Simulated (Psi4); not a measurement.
# IBr (iodine monobromide): a chain of runs

We compute a structure relaxation (r2SCAN-3c/def2-mTZVPP), then the harmonic vibrations of IBr (iodine monobromide). 

The calculation is run with Psi4 1.11.

**The experiment to reproduce.**

From NIST CCCBDB, for the gas: dipole moment 0.74 D.

The runs below are set against these values where they give the same quantity.

## (1) Starting point

The species is IBr (2 atoms), meant as a singlet with charge 0. As SMILES, `BrI`. The coordinates come from a PBE0-D4/def2-TZVP relaxation. The run starts from this shape.

Bond lengths: Br1–I2 2.464 Å.

## (2) A geometry optimisation at r2SCAN-3c/def2-mTZVPP (density fitting, core potential) (run 1)

Input file calc.dat:

```
memory 1.6 GB

molecule geom {
  0 1
  Br     0.000000     0.000000    -0.002890
  I      0.000000     0.000000     2.460860
  units angstrom
  symmetry c1
}

set geom_maxiter 60

optimize('r2scan-3c')
```

Launch:

```
$ psi4 -i calc.dat -o calc.out -n 1
```

calc.out:

```text
Psi4 1.11 release

gradient() will perform analytic gradient computation.

   => Loading Basis Set <=

    Name: DEF2-MTZVPP
    Role: ORBITAL
    Keyword: BASIS

    !!!  WARNING: ECP capability is in beta. Please check occupations closely.  !!!

   => R2SCAN3C: Empirical Dispersion <=

        a1 =       0.420000
        a2 =       5.650000
       alp =      16.000000
        s6 =       1.000000
        s8 =       0.000000
        s9 =       2.000000
        ga =       2.000000
        gc =       1.000000
        wf =       6.000000

         ---------------------------------------------------------
                                   SCF
                              RKS Reference
                        1 Threads,   1525 MiB Core
         ---------------------------------------------------------

  ==> Geometry <==

    Molecular point group: c1
    Full point group: C_inf_v

    Geometry (in Angstrom), charge = 0, multiplicity = 1:

       Center              X                  Y                   Z               Mass
    ------------   -----------------  -----------------  -----------------  -----------------
         BR           0.000000000000     0.000000000000    -1.519077955466    78.918337600000
         I            0.000000000000     0.000000000000     0.944672044534   126.904471900000

  Running in c1 symmetry.

  Rotational constants: A = ************  B =      0.05707  C =      0.05707 [cm^-1]
  Rotational constants: A = ************  B =   1711.04949  C =   1711.04949 [MHz]
  Nuclear repulsion =  187.937111856418085

  Charge       = 0
  Multiplicity = 1
  Electrons    = 60
  Nalpha       = 30
  Nbeta        = 30

  ==> Algorithm <==

  SCF Algorithm Type is DF.
  DIIS enabled.
  MOM disabled.
  Fractional occupation disabled.
  Guess Type is SAD.
  Energy threshold   = 1.00e-08
  Density threshold  = 1.00e-08
  Integral threshold = 1.00e-12

  ==> Primary Basis <==

  Basis Set: DEF2-MTZVPP
    Blend: DEF2-MTZVPP
    Number of shells: 28
    Number of basis functions: 72
    Number of Cartesian functions: 78
    Spherical Harmonics?: true
    Max angular momentum: 2

  Core potential: DEF2-MTZVPP
    Number of shells: 4
    Number of ECP primitives: 29
    Number of ECP core electrons: 28
    Max angular momentum: 3

  ==> DFT Potential <==

   => LibXC <=

    Version 7.1.2

   => Composite Functional: R2SCAN3C <=

    Deriv               =              1
    GGA                 =           TRUE
    Meta                =           TRUE

    Exchange Hybrid     =          FALSE
    MP2 Hybrid          =          FALSE

   => Exchange Functionals <=

    1.0000   XC_MGGA_X_R2SCAN

   => Correlation Functionals <=

    1.0000   XC_MGGA_C_R2SCAN

   => LibXC Density Thresholds  <==

    XC_MGGA_C_R2SCAN:  1.00E-15
    XC_MGGA_X_R2SCAN:  1.00E-11

   => Molecular Quadrature <=

    Radial Scheme          =       TREUTLER
    Pruning Scheme         =           NONE
    Nuclear Scheme         =       TREUTLER

    Blocking Scheme        =         OCTREE
    BS radius alpha        =              1
    Pruning alpha          =              1
    Radial Points          =             75
    Spherical Points       =            302
    Total Points           =          41204
    Total Blocks           =            386
    Max Points             =            256
    Max Functions          =             67
    Weights Tolerance      =       1.00E-15

   => Loading Basis Set <=

    Name: (DEF2-MTZVPP AUX)
    Role: JKFIT
    Keyword: DF_BASIS_SCF

  ==> Integral Setup <==

  DFHelper Memory: AOs need 0.021 GiB; user supplied 0.954 GiB.
  SCF_SUBTYPE=INCORE selected. In-core MEM_DF algorithm will be used.
  Using in-core AOs.

  ==> MemDFJK: Density-Fitted J/K Matrices <==

    J tasked:                   Yes
    K tasked:                    No
    wK tasked:                   No
    Memory [MiB]:               976
    Algorithm:                 Core
    Schwarz Cutoff:           1E-12
    Mask sparsity (%):       3.2793
    Fitting Condition:        1E-10

   => Auxiliary Basis Set <=

  Basis Set: (DEF2-MTZVPP AUX)
    Blend: DEF2-UNIVERSAL-JKFIT
    Number of shells: 106
    Number of basis functions: 484
    Number of Cartesian functions: 680
    Spherical Harmonics?: true
    Max angular momentum: 5

  Cached 100.0% of DFT collocation blocks in 0.164 [GiB].

  Minimum eigenvalue in the overlap matrix is 5.5805061018E-03.
  Reciprocal condition number of the overlap matrix is 1.4581951158E-03.
    Using symmetric orthogonalization.

  ==> Pre-Iterations <==

  SCF Guess: Superposition of Atomic Densities via on-the-fly atomic UHF (no occupation information).

   -------------------------
    Irrep   Nso     Nmo
   -------------------------
     A         72      72
   -------------------------
    Total      72      72
   -------------------------

  ==> Iterations <==

                           Total Energy        Delta E     RMS |[F,P]|

   @DF-RKS iter SAD: -2868.18959064055753   -2.86819e+03   0.00000e+00
[... 1 line left out ...]
   @DF-RKS iter   2: -2870.82372540104870    2.01712e-01   2.31542e-02 ADIIS/DIIS
[... 1 line left out ...]
   @DF-RKS iter   4: -2871.84109331267655   -2.66578e-02   3.36449e-03 ADIIS/DIIS
[... 1 line left out ...]
   @DF-RKS iter   6: -2871.87907392212492   -6.99131e-04   1.15182e-04 ADIIS/DIIS
[... 1 line left out ...]
   @DF-RKS iter   8: -2871.87912057745007   -2.53242e-06   1.09587e-06 DIIS
[... 1 line left out ...]
   @DF-RKS iter  10: -2871.87912058128040   -1.22100e-09   4.47502e-08 DIIS
[... 1 line left out ...]
  Energy and wave function converged.
[... 31 lines left out ...]
  @DF-RKS Final Energy: -2871.87912058129041
[... 4 lines left out ...]
    One-Electron Energy =               -4473.9639017234412677
[... 1 line left out ...]
    DFT Exchange-Correlation Energy =    -113.6456156367996613
[... 1 line left out ...]
    VV10 Nonlocal Energy =                  0.0000000000000000
[... 15 lines left out ...]
 Dipole X            :         -0.0000005            0.0000000           -0.0000005
[... 1 line left out ...]
 Dipole Z            :         56.1224684          -55.8431594            0.2793090
[... 110 lines left out ...]
	                                 ==> Convergence Check <==
[... 6 lines left out ...]
	   Step    Total Energy     Delta E     Max Force     RMS Force      Max Disp      RMS Disp   ~
[... 73 lines left out ...]
    Weights Tolerance      =       1.00E-15
[... 52 lines left out ...]
                           Total Energy        Delta E     RMS |[F,P]|
[... 2 lines left out ...]
   @DF-RKS iter   1: -2871.87917985308923   -1.54334e-02   3.10551e-04 ADIIS/DIIS
[... 1 line left out ...]
   @DF-RKS iter   3: -2871.87950040387113   -5.30531e-04   6.38635e-05 DIIS
[... 1 line left out ...]
   @DF-RKS iter   5: -2871.87951296962183   -3.24417e-07   2.24991e-06 DIIS
[... 1 line left out ...]
   @DF-RKS iter   7: -2871.87951298384951   -1.16779e-09   4.56631e-08 DIIS
[... 1 line left out ...]
  Energy and wave function converged.
[... 12 lines left out ...]
  @DF-RKS Final Energy: -2871.87951298385906
[... 4 lines left out ...]
    One-Electron Energy =               -4463.0825296068269381
[... 1 line left out ...]
    DFT Exchange-Correlation Energy =    -113.6264079338431969
[... 1 line left out ...]
    VV10 Nonlocal Energy =                  0.0000000000000000
[... 15 lines left out ...]
 Dipole X            :          0.0000000            0.0000000            0.0000000
[... 1 line left out ...]
 Dipole Z            :         57.8259807          -57.5093992            0.3165815
[... 73 lines left out ...]
	                                 ==> Convergence Check <==
[... 6 lines left out ...]
	   Step    Total Energy     Delta E     Max Force     RMS Force      Max Disp      RMS Disp
[... 62 lines left out ...]
    Weights Tolerance      =       1.00E-15
[... 32 lines left out ...]
   @DF-RKS iter   0: -2871.88345811715681   -2.87188e+03   3.67435e-04
[... 1 line left out ...]
   @DF-RKS iter   2: -2871.87961174449993    1.19176e-05   9.18028e-05 DIIS
[... 1 line left out ...]
   @DF-RKS iter   4: -2871.87964116923922   -7.56012e-07   2.22227e-06 DIIS
[... 1 line left out ...]
   @DF-RKS iter   6: -2871.87964118392074   -4.99313e-10   9.23709e-08 DIIS
[... 1 line left out ...]
   @DF-RKS iter   8: -2871.87964118396212   -1.36424e-12   1.71615e-09 DIIS
[... 7 lines left out ...]
    Final Occupation by Irrep:
[... 9 lines left out ...]
    Nuclear Repulsion Energy =            183.7066058121382355
[... 1 line left out ...]
    Two-Electron Energy =                1523.5543877489428723
[... 1 line left out ...]
    Empirical Dispersion Energy =           0.0007095737959409
[... 1 line left out ...]
    Total Energy =                      -2871.8796411839621214
[... 15 lines left out ...]
 Dipole Y            :          0.0000000            0.0000000            0.0000000
[... 40 lines left out ...]
    Weights Tolerance      =       1.00E-15
[... 35 lines left out ...]
	Measures of convergence in internal coordinates in au.
[... 6 lines left out ...]
	  Convergence Criteria     1.00e-06 *    3.00e-04 *             o    1.20e-03 *             o
[... 55 lines left out ...]
  Cached 100.0% of DFT collocation blocks in 0.164 [GiB].

  Minimum eigenvalue in the overlap matrix is 5.5897364158E-03.
  Reciprocal condition number of the overlap matrix is 1.4740316144E-03.
    Using symmetric orthogonalization.

  ==> Iterations <==

                           Total Energy        Delta E     RMS |[F,P]|

   @DF-RKS iter   0: -2871.88006543082747   -2.87188e+03   4.07256e-05
   @DF-RKS iter   1: -2871.87964776607851    4.17665e-04   7.80736e-06 DIIS
   @DF-RKS iter   2: -2871.87964762525598    1.40823e-07   1.00417e-05 DIIS
   @DF-RKS iter   3: -2871.87964796871302   -3.43457e-07   1.69541e-06 DIIS
   @DF-RKS iter   4: -2871.87964797735003   -8.63702e-09   2.48240e-07 DIIS
   @DF-RKS iter   5: -2871.87964797752738   -1.77351e-10   5.09374e-08 DIIS
   @DF-RKS iter   6: -2871.87964797753511   -7.73070e-12   1.05656e-08 DIIS
   @DF-RKS iter   7: -2871.87964797753466    4.54747e-13   1.38632e-09 DIIS
  Energy and wave function converged.

  ==> Post-Iterations <==

   Electrons on quadrature grid:
      Ntotal   =   59.9999963635 ; deviation = -3.636e-06

    Orbital Energies [Eh]
    ---------------------

    Doubly Occupied:

       1A   -482.256700     2A    -62.334123     3A    -56.116165
       4A    -56.111241     5A    -56.111241     6A     -8.663465
       7A     -6.858922     8A     -6.473482     9A     -6.455293
[... 6 lines of this table left out ...]
      28A     -0.318635    29A     -0.251020    30A     -0.251020

    Virtual:

      31A     -0.173955    32A      0.139587    33A      0.160455
      34A      0.160455    35A      0.175297    36A      0.188348
      37A      0.188356    38A      0.193381    39A      0.193381
[... 10 lines of this table left out ...]
      70A     34.443600    71A     42.072546    72A    117.722663

    Final Occupation by Irrep:
              A
    DOCC [    30 ]
    NA   [    30 ]
    NB   [    30 ]

  @DF-RKS Final Energy: -2871.87964797753466

   => Energetics <=

    Nuclear Repulsion Energy =            183.8410606563523402
    One-Electron Energy =               -4465.7795238576054544
    Two-Electron Energy =                1523.6891439789544620
    DFT Exchange-Correlation Energy =    -113.6310412570603035
    Empirical Dispersion Energy =           0.0007125018246192
    VV10 Nonlocal Energy =                  0.0000000000000000
    Total Energy =                      -2871.8796479775346597

Computation Completed

Properties will be evaluated at   0.000000,   0.000000,   0.000000 [a0]

Properties computed using the SCF density matrix

 Multipole Moments:

 ------------------------------------------------------------------------------------
     Multipole            Electronic (a.u.)      Nuclear  (a.u.)        Total (a.u.)
 ------------------------------------------------------------------------------------

 L = 1.  Multiply by 2.5417464519 to convert [e a0] to [Debye]
 Dipole X            :          0.0000000            0.0000000            0.0000000
 Dipole Y            :         -0.0000000            0.0000000           -0.0000000
 Dipole Z            :         57.3947763          -57.0873670            0.3074093
 Magnitude           :                                                    0.3074093

 ------------------------------------------------------------------------------------

	total time  =          3 seconds =       0.05 minutes

         ------------------------------------------------------------
                                   SCF GRAD
         ------------------------------------------------------------

  ==> Geometry <==

    Molecular point group: c1
    Full point group: C_inf_v

    Geometry (in Angstrom), charge = 0, multiplicity = 1:

       Center              X                  Y                   Z               Mass
    ------------   -----------------  -----------------  -----------------  -----------------
         BR           0.000000000000     0.000000000000    -1.552923610296    78.918337600000
         I            0.000000000000     0.000000000000     0.965719709554   126.904471900000

  Nuclear repulsion =  183.841060656352340

   => Molecular Quadrature <=

    Radial Scheme          =       TREUTLER
    Pruning Scheme         =           NONE
    Nuclear Scheme         =       TREUTLER

    Blocking Scheme        =         OCTREE
    BS radius alpha        =              1
    Pruning alpha          =              1
    Radial Points          =             75
    Spherical Points       =            302
    Total Points           =          41217
    Total Blocks           =            382
    Max Points             =            256
    Max Functions          =             67
    Weights Tolerance      =       1.00E-15

  -Total Gradient:
     Atom            X                  Y                   Z
    ------   -----------------  -----------------  -----------------
       1       -0.000000000003    -0.000000000000     0.001300750911
       2        0.000000000000     0.000000000000     0.001402571775

	total time  =          2 seconds =       0.03 minutes

    			-----------------------------------------

    			 OPTKING 3.0: for geometry optimizations

    			        with contributions from

    			-----------------------------------------

	                            ===> Fragment 1 <==

	 Z (Atomic Numbers)          Masses                          Geom
	      35.000000            78.918338          0.00000000  0.00000000 -2.93460032
	      53.000000            126.904472         0.00000000  0.00000000  1.82494577

	 - Coordinate -           - BOHR/RAD -       - ANG/DEG -
	 R(1,2)           =         4.759546           2.518643

	        --- Internal Coordinate Step in ANG or DEG, aJ/ANG or AJ/DEG ---
	-------------------------------------------------------------------------------
	           Coordinate      Previous         Force          Change          New
	           ----------      --------        ------          ------        ------
	               R(1,2)       2.51864       -0.00042       -0.00020       2.51845
	-------------------------------------------------------------------------------

	                                 ==> Convergence Check <==

	Measures of convergence in internal coordinates in au.

	Criteria marked as inactive (o), active & met (*), and active & unmet ( ).

	----------------------------------------------------------------------------------------------
	   Step    Total Energy     Delta E     Max Force     RMS Force      Max Disp      RMS Disp
	----------------------------------------------------------------------------------------------
	  Convergence Criteria     1.00e-06 *    3.00e-04 *             o    1.20e-03 *             o
	----------------------------------------------------------------------------------------------
	     4   -2871.87964798   -6.79e-06      5.09e-05 *    5.09e-05 o    3.71e-04 *    3.71e-04 o  ~
	----------------------------------------------------------------------------------------------

Next Geometry in Ang
	Fragment 1 (Ang)

	   Br   0.0000000000   0.0000000000  -1.5528253762
	    I   0.0000000000   0.0000000000   0.9656214755

    Final optimized geometry and variables:
    Molecular point group: c1
    Full point group: C_inf_v

    Geometry (in Angstrom), charge = 0, multiplicity = 1:

    BR           0.000000000000     0.000000000000    -1.552923610296
    I            0.000000000000     0.000000000000     0.965719709554

    Psi4 run time: 0:00:22.43

[set-up sections that repeat, and orbital energies of the middle runs, are left out above]
```

The script printed:

```text
Optimizer: Optimization complete!
```

Wall time 24 s (1 thread of Intel Xeon Platinum 8259CL at 2.50GHz (Skylake/Cascade Lake), shared host); peak memory 0.45 GiB.

Step by step:

```
step  energy from the first frame kept (eV)  largest force (eV/Å)
   0                                 0.0000                0.8006
   1                                -0.0107                0.2840
   2                                -0.0142                0.0939
   3                                -0.0144                0.0721
```

After the run. Bond lengths: Br1–I2 2.519 Å.

## (3) Vibrational wavenumbers at r2SCAN-3c/def2-mTZVPP (density fitting, core potential) (run 2)

Input file bri.in:

```
memory 1600 MB

molecule system {
  0 1
  Br
  I 1 2.518644
}

set t 600.0
set rotational_symmetry_number 1

energy_value = frequencies("r2scan-3c")
```

Launch:

```
$ psi4 -i bri.in -o bri.out -n 1
```

bri.out, shortened:

```text
[...]
    !!!  WARNING: ECP capability is in beta. Please check occupations closely.  !!!
[...]
  Running in c2v symmetry.
[...]
  Nuclear repulsion =  183.841011010785962
[...]
  Multiplicity = 1
[...]
  Nalpha       = 30
  Nbeta        = 30
[...]
    Number of basis functions: 72
[...]
   @DF-RKS iter   1: -2871.02352833004443   -2.75797e+00   4.14009e-02 DIIS/ADIIS
[...]
  Running in cs symmetry.
[...]
   @DF-RKS iter  12: -2871.87964797602672    4.54747e-13   1.98091e-09 DIIS
[...]
  @DF-RKS Final Energy: -2871.87964797602672
   => Energetics <=
    Nuclear Repulsion Energy =            183.8410089260082998
    One-Electron Energy =               -4465.7794218142726095
    Two-Electron Energy =                1523.6890935273372634
    DFT Exchange-Correlation Energy =    -113.6310411157362097
    Empirical Dispersion Energy =           0.0007125006357762
    VV10 Nonlocal Energy =                  0.0000000000000000
    Total Energy =                      -2871.8796479760267175
[...]
 Multipole Moments:
 ------------------------------------------------------------------------------------
     Multipole            Electronic (a.u.)      Nuclear  (a.u.)        Total (a.u.)
 ------------------------------------------------------------------------------------
 L = 1.  Multiply by 2.5417464519 to convert [e a0] to [Debye]
 Dipole X            :          0.0000000            0.0000000            0.0000000
 Dipole Y            :          0.0086434           -0.0085973            0.0000461
 Dipole Z            :         57.3947920          -57.0873824            0.3074096
 Magnitude           :                                                    0.3074096
[...]
  -Total Gradient:
     Atom            X                  Y                   Z
    ------   -----------------  -----------------  -----------------
       1        0.000000000000     0.000000196717     0.001300585586
       2        0.000000000000     0.000000210154     0.001402735143
[...]
  ==> Harmonic Vibrational Analysis <==
[...]
  Freq [cm^-1]                 258.0875
[...]
  IR activ [km/mol]             1.3881
[...]
  Total E_0, Enthalpy at 0 [K]                                                        -2871.87906001 [Eh]
[...]
  Total H, Enthalpy at  600.00 [K]                                                    -2871.87103732 [Eh]
[...]
  Total G, Gibbs energy at  600.00 [K]                                                -2871.93612331 [Eh]
[...]
```

The script printed:

```text
Warning: used thermodynamics relations inappropriate for low-frequency modes: ['258.0875']
```

It took 34 s on 1 thread of Intel Xeon Platinum 8259CL at 2.50GHz (Skylake/Cascade Lake), shared host; peak memory 0.47 GiB.

## (4) Results

| quantity | value |
| --- | --- |
| run 1, r2SCAN-3c/def2-mTZVPP: total energy at the end | -2871.87965 Eh |
| run 1, r2SCAN-3c/def2-mTZVPP: dipole moment | 0.78 D |
| run 1, r2SCAN-3c/def2-mTZVPP: HOMO energy | -6.83 eV |
| run 1, r2SCAN-3c/def2-mTZVPP: LUMO energy | -4.73 eV |
| run 1, r2SCAN-3c/def2-mTZVPP: HOMO–LUMO gap | 2.10 eV |
| run 1, r2SCAN-3c/def2-mTZVPP: bond length | 2.519 Å |
| run 2, r2SCAN-3c/def2-mTZVPP: harmonic wavenumber | 258 cm⁻¹ |
| run 2, r2SCAN-3c/def2-mTZVPP: zero-point energy | 1.5 kJ/mol |
| run 2, r2SCAN-3c/def2-mTZVPP: ideal-gas entropy at 600 K (symmetry number 1 as used) | 68.1 cal/(mol K) |

What this shows: The optimisation (run 1, r2SCAN-3c/def2-mTZVPP) took 4 steps and changed the energy by -0.014 eV. Experiment gives 0.74 D for the dipole moment (NIST CCCBDB), so the computed value is 0.04 D (6 %) too high. The one mode (run 2, r2SCAN-3c/def2-mTZVPP) is real, so the shape is a minimum at this level.
